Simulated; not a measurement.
# AlAs (singlet): correlated methods under varied settings at distance Al1–As2 = 2.433 Å

Aim: run AlAs (singlet) at one geometry under a spread of methods and options, and see what each costs and gives.

The runs use an electronic-structure code, Gaussian basis; the settings change from run to run.

23 further runs of the same task are left out: 19 that didn't finish, 4 set aside as unsound or not needed.

### Step 1. The system

The geometry derives from a PBE0/def2-TZVP stationary point (not a proven minimum). One bond is set to the value named and the two fragments are kept rigid. No spin-orbit coupling is included. The filled d shell of As may be among the frozen orbitals whatever the setting's name suggests; the logs give the count.

2 atoms, charge 0, spin multiplicity 1.

Atoms are counted from 1 here; the program's logs count them from 0.

Bond lengths: Al1–As2 2.433 Å.

### Step 2. BCCD on UHF/6-31G

The input, in.yaml:

```yaml
crystal:
  periodic: [false, false, false]
  atoms:
    - {symbol: Al, position_ang: [0.000000, 0.000000, 0.000000]}
    - {symbol: As, position_ang: [0.000000, 0.000000, 2.433000]}
basis:
  gaussian: {orbitals: 6-31G, fitting: {mean_field: def2-universal-jkfit}}
magnetization: {spin_polarized: true, initial_magnetization: 0}
correlation: {method: bccd, electrons: outside_noble_gas}
accuracy: high
output: {forces: true}
```

Started as:

```sh
$ dft run in.yaml --threads 1 --pin off --events-out ev --progress --plain --max-ram 2393MiB
```

The log of the run:

```text
Functional definition: HF
  name "HF"
  cite "Fock, Z. Phys. 61, 126 (1930) doi:10.1007/BF01340294"
  parent pbe
  exchange = exact_x
  correlation = 0
394 factors; integrals over basis functions are off by at most 2.6e-3 eV
mean field evaluation 1: about -67363.5521 eV, gradient 1.3e1 eV
mean field evaluation 2: about -67362.9003 eV, gradient 1.7e1 eV
mean field evaluation 4: about -67365.7091 eV, gradient 4.5e-1 eV
mean field evaluation 8: about -67365.7169 eV, gradient 3.0e-8 eV
mean field evaluation 16: about -67367.0766 eV, gradient 1.6e0 eV
mean field evaluation 32: about -67366.7304 eV, gradient 2.0e0 eV
mean field evaluation 64: about -67366.3218 eV, gradient 2.3e-8 eV
mean field evaluation 96: about -67366.5292 eV, gradient 6.8e0 eV
mean field evaluation 128: about -67365.4576 eV, gradient 5.9e0 eV
mean field evaluation 160: about -67366.3475 eV, gradient 1.6e-1 eV
mean field evaluation 192: about -67367.3312 eV, gradient 4.7e-1 eV
mean field evaluation 224: about -67367.4130 eV, gradient 6.1e-2 eV
mean field evaluation 256: about -67364.9462 eV, gradient 3.8e0 eV
mean field evaluation 288: about -67367.3796 eV, gradient 7.1e-3 eV
mean field evaluation 320: about -67367.3465 eV, gradient 7.5e-2 eV
mean field evaluation 352: about -67367.2576 eV, gradient 8.3e-1 eV
mean field evaluation 384: about -67367.2318 eV, gradient 1.3e0 eV
mean field evaluation 416: about -67367.3478 eV, gradient 1.1e-1 eV
mean field evaluation 448: about -67367.3479 eV, gradient 2.6e-2 eV
mean field evaluation 480: about -67367.3482 eV, gradient 3.0e-2 eV
mean field evaluation 512: about -67366.3431 eV, gradient 6.2e-1 eV
mean field evaluation 544: about -67366.3498 eV, gradient 1.9e-2 eV
mean field evaluation 576: about -67365.3761 eV, gradient 4.9e0 eV
mean field evaluation 608: about -67364.9375 eV, gradient 1.4e-1 eV
mean field evaluation 640: about -67363.8764 eV, gradient 1.2e1 eV
mean field evaluation 672: about -67365.4250 eV, gradient 1.8e-2 eV
mean field evaluation 704: about -67364.2656 eV, gradient 1.3e-3 eV
mean field evaluation 736: about -67364.1277 eV, gradient 1.7e-1 eV
mean field evaluation 768: about -67367.3246 eV, gradient 6.4e-1 eV
mean field evaluation 800: about -67367.3482 eV, gradient 3.0e-2 eV
mean field evaluation 832: about -67367.3481 eV, gradient 1.6e-2 eV
mean field evaluation 864: about -67367.3495 eV, gradient 5.6e-2 eV
mean field evaluation 896: about -67365.3869 eV, gradient 1.4e0 eV
mean field evaluation 928: about -67367.3650 eV, gradient 1.0e-3 eV
mean field evaluation 960: about -67364.6334 eV, gradient 1.1e0 eV
mean field evaluation 992: about -67364.0789 eV, gradient 4.5e-2 eV
mean field evaluation 1024: about -67363.3549 eV, gradient 2.7e-4 eV
mean field evaluation 1056: about -67362.7827 eV, gradient 1.8e0 eV
mean field evaluation 1088: about -67367.2807 eV, gradient 1.5e0 eV
mean field evaluation 1120: about -67366.3218 eV, gradient 2.3e-8 eV
mean field -67367.41319648 eV, -2475.7067716979 hartree, gradient 1.9e-8 eV, S^2 1.172316; 32 other end points of the search recorded, 0 dependent functions left out
determinant -67367.41319648 eV, -2475.7067716979 hartree, with singles and doubles -67369.52903977 eV, -2475.7845275047 hartree
determinant -67367.37964240 eV, -2475.7055386081 hartree, with singles and doubles -67369.55688642 eV, -2475.7855508500 hartree
determinant -67367.36499820 eV, -2475.7050004437 hartree, with singles and doubles -67369.60457179 eV, -2475.7873032551 hartree
determinant -67367.33092193 eV, -2475.7037481638 hartree, with singles and doubles -67369.62251250 eV, -2475.7879625641 hartree
determinant -67366.35005013 eV, -2475.6677017902 hartree, with singles and doubles -67368.64470924 eV, -2475.7520289570 hartree
determinant -67366.34764898 eV, -2475.6676135497 hartree, with singles and doubles -67368.65051115 eV, -2475.7522421734 hartree
determinant -67366.32183955 eV, -2475.6666650704 hartree, with singles and doubles -67368.79188270 eV, -2475.7574374820 hartree
determinant -67365.85251387 eV, -2475.6494176698 hartree, with singles and doubles -67368.97854121 eV, -2475.7642970559 hartree
determinant -67365.71691987 eV, -2475.6444346822 hartree, with singles and doubles -67368.98540125 eV, -2475.7645491574 hartree
determinant -67365.42501732 eV, -2475.6337074614 hartree, with singles and doubles -67367.30964221 eV, -2475.7029661487 hartree
determinant -67364.86653148 eV, -2475.6131834853 hartree, with singles and doubles -67366.55632888 eV, -2475.6752823942 hartree
determinant -67364.26561795 eV, -2475.5911003203 hartree, with singles and doubles -67366.94403785 eV, -2475.6895304362 hartree
determinant -67364.07900458 eV, -2475.5842424058 hartree, with singles and doubles -67366.03154351 eV, -2475.6559968880 hartree
determinant -67367.41319648 eV, -2475.7067716979 hartree, with no singles and doubles
determinant -67367.37964240 eV, -2475.7055386081 hartree, with singles and doubles -67369.63265691 eV, -2475.7883353642 hartree
determinant -67367.36499820 eV, -2475.7050004437 hartree, with singles and doubles -67369.64215484 eV, -2475.7886844069 hartree
determinant -67367.33092193 eV, -2475.7037481638 hartree, with singles and doubles -67369.66038273 eV, -2475.7893542694 hartree
determinant -67367.41319648 eV, -2475.7067716979 hartree, with singles and doubles -67369.53720457 eV, -2475.7848275556 hartree
determinant -67366.35005013 eV, -2475.6677017902 hartree, with singles and doubles -67368.66296510 eV, -2475.7526998477 hartree
determinant -67366.34764898 eV, -2475.6676135497 hartree, with singles and doubles -67368.66732354 eV, -2475.7528600173 hartree
determinant -67366.32183955 eV, -2475.6666650704 hartree, with singles and doubles -67368.82259622 eV, -2475.7585661830 hartree
determinant -67365.85251387 eV, -2475.6494176698 hartree, with singles and doubles -67368.99442694 eV, -2475.7648808455 hartree
determinant -67365.71691987 eV, -2475.6444346822 hartree, with singles and doubles -67368.99861416 eV, -2475.7650347230 hartree
determinant -67365.42501732 eV, -2475.6337074614 hartree, with singles and doubles -67367.33529033 eV, -2475.7039086998 hartree
determinant -67364.86653148 eV, -2475.6131834853 hartree, with singles and doubles -67366.57356395 eV, -2475.6759157715 hartree
determinant -67364.26561795 eV, -2475.5911003203 hartree, with singles and doubles -67366.95178799 eV, -2475.6898152486 hartree
determinant -67364.07900458 eV, -2475.5842424058 hartree, with singles and doubles -67366.04451718 eV, -2475.6564736615 hartree
determinant -67367.41319648 eV, -2475.7067716979 hartree, with no singles and doubles
mean field evaluation 1152: about -67367.3309 eV, gradient 3.7e-6 eV
19 core orbitals not correlated: weight in the atoms' cores, before any rotation towards them, 1.000 or more for the frozen orbitals, at most 0.000 for the correlated occupied ones
reference -67367.33092196 eV, -2475.7037481649 hartree; 4, 4 occupied and 19, 19 virtual orbitals, 394 factors
second order -1.63128784 eV of doubles, -0.00000000 eV of singles
cycle   1  -2.30893902 eV  change    2.1e-2 eV  update   4.0e-2
cycle   2  -2.31120546 eV  change   -2.3e-3 eV  update   1.3e-2
cycle   3  -2.30249849 eV  change    8.7e-3 eV  update   7.2e-3
cycle   4  -2.30144929 eV  change    1.0e-3 eV  update   5.0e-3
cycle   5  -2.30137593 eV  change    7.3e-5 eV  update   3.4e-3
cycle   6  -2.30085622 eV  change    5.2e-4 eV  update   2.6e-3
cycle   7  -2.30016307 eV  change    6.9e-4 eV  update   2.0e-3
cycle   8  -2.29983455 eV  change    3.3e-4 eV  update   1.7e-3
cycle   9  -2.29946550 eV  change    3.7e-4 eV  update   1.6e-3
cycle  10  -2.29900576 eV  change    4.6e-4 eV  update   1.4e-3
cycle  11  -2.29832400 eV  change    6.8e-4 eV  update   1.2e-3
cycle  12  -2.29806226 eV  change    2.6e-4 eV  update   9.0e-4
cycle  13  -2.29767973 eV  change    3.8e-4 eV  update   5.8e-4
cycle  14  -2.29776025 eV  change   -8.1e-5 eV  update   3.7e-4
cycle  15  -2.29816491 eV  change   -4.0e-4 eV  update   2.9e-4
cycle  16  -2.29821035 eV  change   -4.5e-5 eV  update   2.5e-4
cycle  17  -2.29824579 eV  change   -3.5e-5 eV  update   1.9e-4
cycle  18  -2.29851467 eV  change   -2.7e-4 eV  update   1.2e-4
cycle  19  -2.29865921 eV  change   -1.4e-4 eV  update   7.1e-5
cycle  20  -2.29866709 eV  change   -7.9e-6 eV  update   4.1e-5
cycle  21  -2.29869624 eV  change   -2.9e-5 eV  update   2.3e-5
cycle  22  -2.29869918 eV  change   -2.9e-6 eV  update   1.2e-5
cycle  23  -2.29869191 eV  change    7.3e-6 eV  update   7.0e-6
cycle  24  -2.29868806 eV  change    3.8e-6 eV  update   3.4e-6
cycle  25  -2.29868672 eV  change    1.3e-6 eV  update   1.8e-6
cycle  26  -2.29868680 eV  change   -7.3e-8 eV  update   8.2e-7
cycle  27  -2.29868660 eV  change    2.0e-7 eV  update   4.3e-7
cycle  28  -2.29868674 eV  change   -1.4e-7 eV  update   2.8e-7
cycle  29  -2.29868690 eV  change   -1.6e-7 eV  update   1.8e-7
cycle  30  -2.29868680 eV  change    1.0e-7 eV  update   1.5e-7
cycle  31  -2.29868674 eV  change    5.7e-8 eV  update   1.2e-7
cycle  32  -2.29868667 eV  change    7.0e-8 eV  update   9.3e-8
cycle  33  -2.29868659 eV  change    7.9e-8 eV  update   1.1e-7
cycle  34  -2.29868653 eV  change    6.6e-8 eV  update   2.2e-7
cycle  35  -2.29868639 eV  change    1.4e-7 eV  update   1.6e-7
cycle  36  -2.29868629 eV  change    1.0e-7 eV  update   1.5e-7
cycle  37  -2.29868622 eV  change    7.3e-8 eV  update   9.7e-8
cycle  38  -2.29868619 eV  change    2.9e-8 eV  update   5.7e-8
cycle  39  -2.29868618 eV  change    1.0e-8 eV  update   2.7e-8
cycle  40  -2.29868619 eV  change   -5.9e-9 eV  update   1.4e-8
cycle  41  -2.29868619 eV  change   -3.7e-9 eV  update   8.5e-9
cycle  42  -2.29868619 eV  change   -1.8e-9 eV  update   4.4e-9
cycle  43  -2.29868619 eV  change   1.1e-10 eV  update   2.2e-9
cycle  44  -2.29868619 eV  change   6.3e-10 eV  update   1.6e-9
cycle  45  -2.29868619 eV  change  -1.3e-10 eV  update   1.1e-9
cycle  46  -2.29868619 eV  change   3.4e-10 eV  update  8.3e-10
WARN: the results are in doubt because among natural orbitals full CI differs from the method by +0.237 eV
the calculation of the forces begins
Total energy: -67369.62960814 eV, -2475.7882233243 hartree
Atom 0 at     0.000000     0.000000     0.000000 Å, force     0.000000    -0.000000     0.112564 eV/Å
Atom 1 at     0.000000     0.000000     2.433000 Å, force    -0.000000     0.000000    -0.112564 eV/Å
Dipole moment:    -0.005212     0.000000    -0.507993 e Å
In doubt: among natural orbitals full CI differs from the method by +0.237 eV
```

Wall time 73 s (1 thread of Arm Neoverse N1, shared host).

From the report: ⟨S²⟩ of the determinant 1.062 (pure singlet: 0.00); correlation -2.2987 eV; largest double amplitude 0.18. The determinant is far from a pure spin state, so its energy mixes those of several spin states (harmless only where they are near-degenerate, as at dissociation). Mind the lines of doubt at the end of the log.

(Continued in part 2 of 2.)
